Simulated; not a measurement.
# TiCo2: tests of the settings, part 2 of 4

Aim, for TiCo2: test the length of the Broyden history.

DFT r2SCAN, scalar-relativistic, plane waves, PAW. Earlier steps stand in the parts before.

## Step 4: Length of the Broyden history set to 3

Input file input.yaml:

```yaml
crystal:
  lattice:
    - [0.0, 3.352, 3.352]
    - [3.352, 0.0, 3.352]
    - [3.352, 3.352, 0.0]
  atoms:
    - { symbol: Ti, position: [0.5, 0.5, 0.5], spin: -0.73 }
    - { symbol: Ti, position: [0.75, 0.75, 0.75], spin: -0.73 }
    - { symbol: Co, position: [0.125, 0.125, 0.125], spin: 1.71 }
    - { symbol: Co, position: [0.625, 0.125, 0.125], spin: 1.71 }
    - { symbol: Co, position: [0.125, 0.125, 0.625], spin: 1.71 }
    - { symbol: Co, position: [0.125, 0.625, 0.125], spin: 1.71 }
basis:
  ecutwfc: 500
kpoints:
  mp_grid: { grid: [10, 10, 10] }
hamiltonian:
  xc: r2scan
scf:
  occupations: { method: gaussian, width: 0.1 }
  mixing: { ndim: 3, algorithm: broyden }
  max_iter: 120
  lower_state_search: "off"
  initial_density: { chi_scale: 0, normalization: atom }
output:
  forces: true
  stress: true
  eigenvalues: true
  populations: true
magnetization:
  spin_polarized: true
```

Command:

```console
> dft run input.yaml --threads 1 --pin off --max-ram 2560MiB --backend cpu --events-out ev --progress --plain --runs-dir out
```

The log of the run:

```text
Warning: RAYON_NUM_THREADS=1 ignored (pool sized by the plan → 1); use --threads N
Engine: dft, x86_64-unknown-linux-gnu
Pseudopotentials: kind: paw
Pseudopotential: Ti, paw, valence charge 12, recommended cutoff 500 eV (meta_gga), Ti.paw
Pseudopotential: Co, paw, valence charge 17, recommended cutoff 500 eV (meta_gga), Co.paw
Functional definition: r2SCAN
  parameter k0 = 0.174
  parameter k1 = 0.065
  parameter a1 = 4.9479
  exchange = r2scan_x(k0 = k0, k1 = k1, a1 = a1)
  correlation = r2scan_c
Crystal: 6 atoms, lattice volume = 75.326 Å³
Basis set: ecut = 500 eV, 1917 PW (Γ), exchange–correlation on 144×144×144 points (64 copies of the dense FFT grid, shifted against one another)
Bands: 61, of which v1, the nominal top of the filled ones, is band 46 counted from 1 (45 counted from 0)
Symmetry: 48 space group operations
Space group: Fd-3m (ITA 227), of the structure as read, at distance tolerance 4.2e-5 Å
Magnetic group: BNS 227.128 (UNI 1630), of the structure as read, at distance tolerance 4.2e-5 Å
k-points: 47 of 1000
Non-local potential: Ti, projectors of the file, l = 0: 3, l = 1: 2, l = 2: 3, l = 3: 1
Non-local potential: Co, projectors of the file, l = 0: 3, l = 1: 2, l = 2: 3, l = 3: 1
PAW form: soft (Blöchl's): semilocal exchange-correlation on the pseudo side does not see the compensation charge
PAW frozen core: Ti, regenerated for the run's functional (the file was generated under x = pbe(κ = 0.804, μ = 0.2195149727645171), c = pbe(β = 0.06672455060314922))
PAW frozen core: Co, regenerated for the run's functional (the file was generated under x = pbe(κ = 0.804, μ = 0.2195149727645171), c = pbe(β = 0.06672455060314922))
PAW one-centre angular grid: Ti, 590 points (default); XC on 160 Gauss nodes
PAW one-centre angular grid: Co, 590 points (default); XC on 160 Gauss nodes
Initial density: superposition of atomic densities (neutral atoms: chi_scale 0, normalization atom)
Starting moments: Σ|m| = 8.3 μB on 6 of 6 sites
Initial wavefunctions: pseudopotential atomic-orbital guess
Functional: x = r2scan, c = r2scan; τ floored in thin density (d = 2e-4 eV/Å³)
SCF iter   1: F=-25504.224457 eV  HF=-25539.401296 eV  |F-HF|=3.52e1  |Δ(HF+E_count)|=         —  Δρ=1.46e-1 (↑4.22e-2 ↓1.46e-1)  dr2=3.96e1  dr2_τ=4.32e-1  dr2_m=2.65e0  M=2.881 μB ∫|m|=4.669 μB  β_m=0.30  ethr=3.10e-3  ⟨swp⟩=4.8  Hψ=17207  notcnv=0  defer=37
preconditioner: auto → Kerker (q_TF=auto, 2.821 Å⁻¹)  [metal: Δε(μ)=0.002 eV  Ē_g=6.650 eV  σ=0.100 eV  W_gap=0.01  n_scr=26 (ndim 3)  ℏωp=28.4 eV  f_vac=0.000  D(μ)=7.31/eV (n_scr^D=88)]
spin=Collinear: Kerker preconditioning applied to the charge; magnetization (m = ρ↑ − ρ↓) channel mixes plain (no charge-response kernel on spin).
SCF iter   2: F=-25531.714300 eV  HF=-25536.582365 eV  |F-HF|=4.87e0  |Δ(HF+E_count)|=    2.82e0  Δρ=7.34e-2 (↑5.82e-2 ↓7.34e-2)  dr2=6.60e0  dr2_τ=9.65e-2  dr2_m=1.46e-1  M=4.073 μB ∫|m|=6.819 μB  β_m=1.00  ethr=3.10e-3  ⟨swp⟩=3.0  Hψ=10807  notcnv=0  defer=727  κ⁻¹=1.0e0(r=1)
SCF iter   3: F=-25532.965920 eV  HF=-25536.441309 eV  |F-HF|=3.48e0  |Δ(HF+E_count)|=   1.41e-1  Δρ=3.06e-2 (↑1.95e-2 ↓3.06e-2)  dr2=4.24e0  dr2_τ=5.96e-2  dr2_m=7.28e-2  M=3.475 μB ∫|m|=6.513 μB  β_m=0.30  ethr=3.10e-3  ⟨swp⟩=2.4  Hψ=8689  notcnv=0  defer=679  κ⁻¹=8.1e-3(r=2)
SCF iter   4: F=-25532.737131 eV  HF=-25536.280317 eV  |F-HF|=3.54e0  |Δ(HF+E_count)|=   1.61e-1  Δρ=5.74e-2 (↑1.67e-2 ↓5.74e-2)  dr2=4.28e0  dr2_τ=6.72e-2  dr2_m=3.57e-1  M=3.943 μB ∫|m|=7.893 μB  β_m=1.00  ethr=3.10e-3  ⟨swp⟩=3.1  Hψ=10027  notcnv=0  defer=618  κ⁻¹=8.6e-5(r=3)
SCF iter   5: F=-25531.697908 eV  HF=-25536.500069 eV  |F-HF|=4.80e0  |Δ(HF+E_count)|=   2.20e-1  Δρ=5.50e-2 (↑1.46e-2 ↓5.50e-2)  dr2=5.38e0  dr2_τ=4.99e-2  dr2_m=3.71e-1  M=3.375 μB ∫|m|=6.876 μB  β_m=0.30  ethr=3.10e-3  ⟨swp⟩=3.2  Hψ=10193  notcnv=0  defer=618  κ⁻¹=6.0e-4(r=3)
SCF iter   6: F=-25536.172941 eV  HF=-25536.157251 eV  |F-HF|=1.57e-2  |Δ(HF+E_count)|=   3.43e-1  Δρ=6.66e-3 (↑6.24e-3 ↓6.66e-3)  dr2=1.03e-1  dr2_τ=2.09e-2  dr2_m=2.45e-3  M=3.661 μB ∫|m|=7.583 μB  β_m=0.30  ethr=3.10e-3  ⟨swp⟩=2.1  Hψ=7685  notcnv=0  defer=635  κ⁻¹=9.1e-4(r=3)
SCF iter   7: F=-25536.274022 eV  HF=-25536.225004 eV  |F-HF|=4.90e-2  |Δ(HF+E_count)|=   6.78e-2  Δρ=6.09e-3 (↑4.29e-3 ↓6.09e-3)  dr2=6.45e-3  dr2_τ=8.42e-4  dr2_m=1.75e-2  M=3.747 μB ∫|m|=7.795 μB  β_m=1.00  ethr=1.12e-4  ⟨swp⟩=2.0  Hψ=7115  notcnv=0  defer=653  κ⁻¹=9.0e-5(r=3)
SCF iter   8: F=-25536.290557 eV  HF=-25536.246370 eV  |F-HF|=4.42e-2  |Δ(HF+E_count)|=   2.14e-2  Δρ=3.74e-3 (↑3.04e-3 ↓3.74e-3)  dr2=3.20e-3  dr2_τ=9.55e-5  dr2_m=6.82e-3  M=3.768 μB ∫|m|=7.955 μB  β_m=1.00  ethr=7.01e-6  ⟨swp⟩=2.0  Hψ=7749  notcnv=0  defer=649  κ⁻¹=3.3e-5(r=3)
SCF iter   9: F=-25536.301506 eV  HF=-25536.265407 eV  |F-HF|=3.61e-2  |Δ(HF+E_count)|=   1.90e-2  Δρ=2.50e-3 (↑2.50e-3 ↓2.31e-3)  dr2=8.46e-4  dr2_τ=4.65e-5  dr2_m=3.06e-3  M=3.794 μB ∫|m|=8.048 μB  β_m=1.00  ethr=3.47e-6  ⟨swp⟩=2.0  Hψ=7651  notcnv=0  defer=641  κ⁻¹=1.4e-3(r=3)
SCF iter  10: F=-25536.309517 eV  HF=-25536.282149 eV  |F-HF|=2.74e-2  |Δ(HF+E_count)|=   1.67e-2  Δρ=2.29e-3 (↑2.11e-3 ↓2.29e-3)  dr2=4.62e-4  dr2_τ=3.31e-5  dr2_m=2.78e-3  M=3.833 μB ∫|m|=8.127 μB  β_m=1.20  ethr=9.20e-7  ⟨swp⟩=2.0  Hψ=9643  notcnv=0  defer=637
Mixer restart at iter 10: flushing history
spin-set hold released at iteration 10 (site moments contracting): the magnetisation degrees of freedom join the quasi-Newton model from the next iteration; the mixer history was flushed
SCF iter  11: F=-25536.314564 eV  HF=-25536.293370 eV  |F-HF|=2.12e-2  |Δ(HF+E_count)|=   1.12e-2  Δρ=2.94e-3 (↑1.24e-3 ↓2.94e-3)  dr2=3.13e-3  dr2_τ=3.38e-5  dr2_m=2.24e-3  M=3.882 μB ∫|m|=8.214 μB  β_m=1.20  ethr=5.02e-7  ⟨swp⟩=2.1  Hψ=9113  notcnv=0  defer=637  κ⁻¹=1.0e0(r=1)
SCF iter  12: F=-25536.316200 eV  HF=-25536.295152 eV  |F-HF|=2.10e-2  |Δ(HF+E_count)|=   1.78e-3  Δρ=2.67e-3 (↑1.26e-3 ↓2.67e-3)  dr2=2.34e-3  dr2_τ=2.78e-5  dr2_m=1.86e-3  M=3.888 μB ∫|m|=8.222 μB  β_m=1.20  ethr=5.02e-7  ⟨swp⟩=1.6  Hψ=6303  notcnv=0  defer=637  κ⁻¹=8.2e-3(r=2)
SCF iter  13: F=-25536.328888 eV  HF=-25536.318855 eV  |F-HF|=1.00e-2  |Δ(HF+E_count)|=   2.37e-2  Δρ=2.25e-3 (↑1.18e-3 ↓2.25e-3)  dr2=2.55e-3  dr2_τ=2.34e-5  dr2_m=8.43e-4  M=3.983 μB ∫|m|=8.351 μB  β_m=1.20  ethr=5.02e-7  ⟨swp⟩=2.9  Hψ=10426  notcnv=0  defer=637  κ⁻¹=6.9e-4(r=3)
SCF iter  14: F=-25536.325514 eV  HF=-25536.313330 eV  |F-HF|=1.22e-2  |Δ(HF+E_count)|=   5.52e-3  Δρ=2.41e-3 (↑1.22e-3 ↓2.41e-3)  dr2=2.87e-3  dr2_τ=2.48e-5  dr2_m=1.08e-3  M=3.958 μB ∫|m|=8.325 μB  β_m=1.20  ethr=5.02e-7  ⟨swp⟩=2.6  Hψ=9789  notcnv=0  defer=581  κ⁻¹=6.4e-3(r=3)
SCF iter  15: F=-25536.345120 eV  HF=-25536.343392 eV  |F-HF|=1.73e-3  |Δ(HF+E_count)|=   3.01e-2  Δρ=1.05e-3 (↑7.43e-4 ↓1.05e-3)  dr2=5.98e-4  dr2_τ=1.00e-5  dr2_m=1.09e-4  M=4.124 μB ∫|m|=8.432 μB  β_m=1.20  ethr=5.02e-7  ⟨swp⟩=3.1  Hψ=12207  notcnv=0  defer=580  κ⁻¹=1.2e-4(r=3)
SCF iter  16: F=-25536.339669 eV  HF=-25536.334694 eV  |F-HF|=4.98e-3  |Δ(HF+E_count)|=   8.70e-3  Δρ=2.07e-3 (↑1.08e-3 ↓2.07e-3)  dr2=9.59e-4  dr2_τ=1.91e-5  dr2_m=1.26e-3  M=4.060 μB ∫|m|=8.359 μB  β_m=1.20  ethr=5.02e-7  ⟨swp⟩=2.3  Hψ=10913  notcnv=0  defer=518  κ⁻¹=3.0e-4(r=3)
SCF iter  17: F=-25536.342024 eV  HF=-25536.338033 eV  |F-HF|=3.99e-3  |Δ(HF+E_count)|=   3.34e-3  Δρ=1.59e-3 (↑8.38e-4 ↓1.59e-3)  dr2=5.38e-4  dr2_τ=1.22e-5  dr2_m=6.41e-4  M=4.081 μB ∫|m|=8.370 μB  β_m=1.20  ethr=5.02e-7  ⟨swp⟩=2.0  Hψ=8438  notcnv=0  defer=518  κ⁻¹=1.8e-4(r=3)
SCF iter  18: F=-25536.347389 eV  HF=-25536.346868 eV  |F-HF|=5.21e-4  |Δ(HF+E_count)|=   8.83e-3  Δρ=7.63e-4 (↑4.35e-4 ↓7.63e-4)  dr2=4.40e-4  dr2_τ=4.02e-6  dr2_m=1.54e-4  M=4.142 μB ∫|m|=8.351 μB  β_m=1.20  ethr=5.02e-7  ⟨swp⟩=2.7  Hψ=10527  notcnv=0  defer=518  κ⁻¹=1.3e-4(r=3)
SCF iter  19: F=-25536.347592 eV  HF=-25536.346643 eV  |F-HF|=9.49e-4  |Δ(HF+E_count)|=   2.25e-4  Δρ=2.88e-4 (↑2.11e-4 ↓2.88e-4)  dr2=5.43e-5  dr2_τ=1.15e-6  dr2_m=5.98e-6  M=4.134 μB ∫|m|=8.328 μB  β_m=1.20  ethr=4.78e-7  ⟨swp⟩=2.0  Hψ=7551  notcnv=0  defer=513  κ⁻¹=9.0e-4(r=3)
SCF iter  20: F=-25536.348075 eV  HF=-25536.347815 eV  |F-HF|=2.60e-4  |Δ(HF+E_count)|=   1.17e-3  Δρ=2.46e-4 (↑1.85e-4 ↓2.46e-4)  dr2=5.63e-5  dr2_τ=8.84e-7  dr2_m=1.70e-5  M=4.142 μB ∫|m|=8.329 μB  β_m=1.20  ethr=5.90e-8  ⟨swp⟩=2.2  Hψ=9842  notcnv=0  defer=516  κ⁻¹=1.2e-3(r=3)
SCF iter  21: F=-25536.348192 eV  HF=-25536.348186 eV  |F-HF|=6.02e-6  |Δ(HF+E_count)|=   3.72e-4  Δρ=2.52e-4 (↑8.27e-5 ↓2.52e-4)  dr2=3.16e-5  dr2_τ=3.47e-7  dr2_m=1.28e-5  M=4.139 μB ∫|m|=8.349 μB  β_m=1.20  ethr=5.90e-8  ⟨swp⟩=2.0  Hψ=9736  notcnv=0  defer=516  κ⁻¹=2.1e-2(r=3)
SCF iter  22: F=-25536.348228 eV  HF=-25536.348212 eV  |F-HF|=1.57e-5  |Δ(HF+E_count)|=   2.59e-5  Δρ=6.54e-5 (↑6.54e-5 ↓3.66e-5)  dr2=2.64e-6  dr2_τ=4.61e-8  dr2_m=6.41e-7  M=4.141 μB ∫|m|=8.351 μB  β_m=1.20  ethr=3.44e-8  ⟨swp⟩=2.0  Hψ=8521  notcnv=0  defer=509  κ⁻¹=3.0e-3(r=3)
SCF iter  23: F=-25536.348227 eV  HF=-25536.348218 eV  |F-HF|=8.67e-6  |Δ(HF+E_count)|=   5.77e-6  Δρ=5.55e-5 (↑3.52e-5 ↓5.55e-5)  dr2=1.84e-6  dr2_τ=2.62e-8  dr2_m=4.10e-7  M=4.139 μB ∫|m|=8.353 μB  β_m=1.20  ethr=2.87e-9  ⟨swp⟩=2.3  Hψ=9112  notcnv=0  defer=504  κ⁻¹=1.1e-2(r=3)
SCF iter  24: F=-25536.348229 eV  HF=-25536.348219 eV  |F-HF|=1.02e-5  |Δ(HF+E_count)|=   4.61e-7  Δρ=4.51e-5 (↑3.76e-5 ↓4.51e-5)  dr2=9.13e-7  dr2_τ=1.74e-8  dr2_m=6.28e-7  M=4.139 μB ∫|m|=8.353 μB  β_m=1.20  ethr=2.00e-9  ⟨swp⟩=2.0  Hψ=8124  notcnv=0  defer=504  κ⁻¹=3.6e-3(r=3)
SCF iter  25: F=-25536.348230 eV  HF=-25536.348224 eV  |F-HF|=5.62e-6  |Δ(HF+E_count)|=   5.62e-6  Δρ=5.22e-5 (↑2.21e-5 ↓5.22e-5)  dr2=1.27e-6  dr2_τ=2.14e-8  dr2_m=5.57e-7  M=4.138 μB ∫|m|=8.352 μB  β_m=1.20  ethr=9.93e-10  ⟨swp⟩=2.1  Hψ=8435  notcnv=0  defer=504  κ⁻¹=9.0e-3(r=3)
SCF iter  26: F=-25536.348231 eV  HF=-25536.348231 eV  |F-HF|=2.62e-7  |Δ(HF+E_count)|=   6.62e-6  Δρ=3.59e-5 (↑1.75e-5 ↓3.59e-5)  dr2=1.58e-6  dr2_τ=1.17e-8  dr2_m=7.36e-8  M=4.138 μB ∫|m|=8.344 μB  β_m=1.20  ethr=9.93e-10  ⟨swp⟩=2.8  Hψ=10469  notcnv=0  defer=504  κ⁻¹=3.1e-2(r=3)
SCF iter  27: F=-25536.348232 eV  HF=-25536.348232 eV  |F-HF|=4.73e-7  |Δ(HF+E_count)|=   1.25e-6  Δρ=6.28e-6 (↑5.45e-6 ↓6.28e-6)  dr2=1.37e-8  dr2_τ=8.62e-10  dr2_m=1.25e-8  M=4.137 μB ∫|m|=8.345 μB  β_m=1.20  ethr=1.09e-10  ⟨swp⟩=9.2  Hψ=26261  notcnv=0  κ⁻¹=8.7e-4(r=3)
SCF iter  28: F=-25536.348233 eV  HF=-25536.348233 eV  |F-HF|=3.43e-8  |Δ(HF+E_count)|=   5.69e-7  Δρ=3.39e-6 (↑2.47e-6 ↓3.39e-6)  dr2=7.57e-9  dr2_τ=1.93e-10  dr2_m=6.29e-10  M=4.137 μB ∫|m|=8.344 μB  ethr=1.49e-11  ⟨swp⟩=4.9  Hψ=19035  notcnv=0
SCF 1 converged in 28 iterations: F = -25536.348233 eV  dr2 = 7.57e-9
this state was not tested for a lower state beside it, because the mixer in use, unlike msr1, does not test its closes by its own steps (another_mixer; see scf.mixing.algorithm and scf.lower_state_search)
SCF converged after 28 iterations
Magnetization: 4.1374 μB (48.0687 up, 43.9313 down)
Absolute magnetization: 8.3455 μB (∫|ρ↑−ρ↓|, with the PAW one-centre terms)
Spin contamination: 1.2117 ħ² per cell (⟨S²⟩ above its minimum at these occupations)
Per-site moments (μB) at R_I (Å): [(-0.6651346431133567, 1.1464742744061027), (-0.6651346431133569, 1.1464742744061027), (1.554225008426763, 0.9777165463466391), (1.5542250084267628, 0.9777165463466391), (1.5542250084267621, 0.9777165463466391), (1.5542250084267626, 0.9777165463466391)]
Free energy (F): -25536.348233 eV
Harris-Foulkes:  -25536.348233 eV  (|F-HF|=3.43e-8)
Internal energy: -25536.327733 eV  (E = F + TS)
E sigma→0 (E₀):  -25536.337983 eV
Entropy (-TS):   -0.020499 eV (-3.417 meV/atom)
Fermi energy:    17.249706 eV
--- Per-component energies (eV) ---
  E_band       = -1452.061246
  E_kinetic    = 2367.433501
  E_local      = -14358.463749  (includes V_loc(G=0)·N_el)
  E_nonlocal   = 1827.349548
  E_hartree    = 6103.011905
  E_xc         = -820.306702
  E_vxc        = -1191.423141  (∫ρ·V_xc dr)
  E_paw        = -8202.776753  (= ΣΔE_a)
  E_vpaw       = -2380.731313  (= ΣTr[D̂ρ^β])
  E_aug_tail   = 0.000334  (compensation charges beyond the density's cutoff)
  E_vtau       = 77.745400  (kinetic-family band-sum trace: ∫τ·v_τ [+ j·A + Jᵃ·Aᵃ] dr)
  E_ewald      = -12450.888079
  E_core_change = -1.687739  (= ΣΔE_core)
  E_smearing   = -0.020499  (= −TS)
  E_closure    = -0.000000  (closes the sum)
  Σ components = -25536.348233   (vs F -25536.348233, Δ=0.00e0)
--- Forces (eV/Å), atoms counted from 1 ---
  atom   1  Ti     0.00000000    -0.00000000     0.00000000
  atom   2  Ti     0.00000000     0.00000000    -0.00000000
  atom   3  Co     0.00000000    -0.00000000    -0.00000000
  atom   4  Co     0.00000000     0.00000000     0.00000000
  atom   5  Co     0.00000000    -0.00000000    -0.00000000
  atom   6  Co     0.00000000    -0.00000000     0.00000000
  max |Σ_I F_I| component: 2.89e-19 eV/Å
--- Stress (GPa, compression-positive) ---
       -1.322921      -0.000000      -0.000000
        0.000000      -1.322921      -0.000000
        0.000000       0.000000      -1.322921
  P = ⅓ Tr σ = -1.3229 GPa (-13.229 kbar)
--- Band table (eV; the first three rows and the last of 94) ---
  k-point 0 ↑: bands = ["-83.0243", "-82.9605", "-82.9605", "-82.9605", "-45.0329", "-44.8950", "-44.8950", "-44.8950", "-44.8532", "-44.8532", "-44.7032", "-44.7032", "-44.7032", "-44.5931", "-44.5931", "-44.5931", "-42.0171", "-41.9356", "-17.2485", "-17.2485", "-17.2485", "-17.0673", "-17.0673", "-17.0673", "8.5293", "11.4424", "12.0533", "12.0533", "12.0533", "12.8619", "12.8619", "12.8619", "13.1378", "13.1378", "14.7821", "14.7821", "14.8040", "14.8040", "14.8040", "15.1537", "15.1537", "15.1537", "15.9358", "15.9358", "16.4446", "16.4446", "16.4446", "16.5345", "16.5345", "16.5345", "18.1397", "18.1397", "18.1397", "18.2532", "19.9089", "19.9089", "22.9873", "22.9873", "22.9873", "25.0214", "25.0214"]
  k-point 1 ↑: bands = ["-83.0232", "-82.9617", "-82.9605", "-82.9605", "-45.0260", "-44.8930", "-44.8920", "-44.8920", "-44.8516", "-44.8516", "-44.7065", "-44.7065", "-44.7032", "-44.6023", "-44.5944", "-44.5944", "-42.0154", "-41.9371", "-17.2505", "-17.2505", "-17.2480", "-17.0684", "-17.0652", "-17.0652", "8.6445", "11.4914", "12.0626", "12.0875", "12.0875", "12.8320", "12.8901", "12.8901", "13.1610", "13.1610", "14.6894", "14.6894", "14.7848", "14.7848", "14.8001", "15.0388", "15.0899", "15.0899", "15.8728", "15.8728", "16.3279", "16.3279", "16.4039", "16.4445", "16.8725", "16.8725", "17.4618", "18.1064", "18.1064", "18.8930", "19.8907", "19.8907", "22.3694", "22.8837", "22.8837", "25.0904", "25.0904"]
  k-point 2 ↑: bands = ["-83.0199", "-82.9650", "-82.9605", "-82.9605", "-45.0078", "-44.8858", "-44.8850", "-44.8850", "-44.8456", "-44.8456", "-44.7166", "-44.7166", "-44.7032", "-44.6288", "-44.5975", "-44.5975", "-42.0108", "-41.9413", "-17.2556", "-17.2556", "-17.2474", "-17.0706", "-17.0601", "-17.0601", "8.9804", "11.6147", "12.0967", "12.1838", "12.1838", "12.7503", "12.9636", "12.9636", "13.2406", "13.2406", "14.4357", "14.4357", "14.7255", "14.7445", "14.7445", "14.7897", "14.9517", "14.9517", "15.6003", "15.6003", "15.8071", "16.4442", "16.6294", "16.6294", "17.0758", "17.2083", "17.2083", "18.0219", "18.0219", "19.4681", "19.8553", "19.8553", "21.3767", "22.5474", "22.5474", "24.8223", "24.8223"]
  k-point 46 ↓: bands = ["-80.5232", "-80.5232", "-80.4881", "-80.4881", "-42.7388", "-42.7388", "-42.4878", "-42.4878", "-42.3938", "-42.3938", "-42.3426", "-42.3426", "-42.3382", "-42.3382", "-42.2754", "-42.2754", "-42.2048", "-42.2048", "-18.0609", "-18.0609", "-17.9231", "-17.9231", "-17.7846", "-17.7846", "11.5441", "11.5441", "12.7269", "12.7269", "14.0587", "14.0587", "14.2557", "14.2557", "14.8181", "14.8181", "15.0833", "15.0833", "15.2470", "15.2470", "15.6265", "15.6265", "15.8244", "15.8244", "16.7029", "16.7029", "17.7809", "17.7809", "17.8458", "17.8458", "18.1075", "18.1075", "18.5078", "18.5078", "19.2373", "19.2373", "19.3097", "19.3097", "19.5461", "19.5461", "22.9901", "22.9901", "26.2648"]
--- Löwdin populations: 6 sites ---
  site symbol       q [e]    m [muB]
     0     Ti     11.8268    -0.8273
     1     Ti     11.8268    -0.8273
     2     Co     16.7685     1.5361
     3     Co     16.7685     1.5361
     4     Co     16.7685     1.5361
     5     Co     16.7685     1.5361
  spilling = 0.013833 (of n_electrons = 92.000000)
```

It took 1.9 min on 1 thread of Intel Xeon at 2.70GHz, shared host; peak memory 0.83 GiB.

Read-out: -4256.0563 eV/atom at zero smearing, pressure -1.32 GPa and no gap on the mesh. Site moments in spheres: Ti -0.67 (×2), Co +1.55 (×4) μB; cell moment 4.14 μB. The log warns that the state wasn't tested for a lower one.

[end of part 2 of 4]
